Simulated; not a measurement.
# Ti3Se: the effect of target pressure

Crystal: Ti3Se.

```
CELL_PARAMETERS angstrom
3.19745 0.00000 0.00000
-1.59872 2.76907 0.00000
0.00000 0.00000 7.94275
ATOMIC_POSITIONS crystal
Se 0.00000 0.00000 0.00000
Ti 0.66667 0.33333 0.50000
Ti 0.33333 0.66667 0.77290
Ti 0.33333 0.66667 0.22710
```

The cell comes from a database or a generator and needn't be the stable form of this composition.

Alike in all runs:

```yaml
Program: an electronic-structure code
Task: relaxation of cell and atoms
Functional: PBE
Potentials_or_basis: built-in PAW
Cutoff: "420 eV (not typed: the program's choice for these potentials)"
k_mesh: 10 × 10 × 4
Occupations: fermi-dirac, width 0.05 eV
Spin: no spin polarisation
```

Each run relaxes the cell or the atoms first.

```tsv
target pressure	relaxed volume (Å³/atom)
0 GPa	?
2 GPa	17.28
5 GPa	16.86
10 GPa	16.26
20 GPa	15.29
30 GPa	14.53
```

Problem. What does the run with target pressure 0 GPa give?

Solution. Relaxed volume 17.60 Å³/atom.

Worked out: In Murnaghan's law V^(-B') rises as a straight line in P. The other rows fit best with B' = 3.4, V0 = 17.58 Å³/atom and B0 = 112 GPa, which gives 17.58 Å³/atom at 0 GPa, against the run's 17.60.

Caveats: the plane-wave basis is chosen anew once the cell has moved, so the energies of steps on either side of that aren't comparable; the volume moved by over 15 % (some runs).

Run times: 6 timed runs behind this (PBE cell relaxation; inputs of 4 atoms) took 15 to 35 s of wall time each (median 32 s), on 2 threads of Arm Neoverse V2. Launch command: `dft run input.yaml --threads 2 --pin off --max-ram 5632MiB --backend cpu --events-out ev --progress --plain --runs-dir out`. The hosts were shared, so the times are rough. The program was a development build.
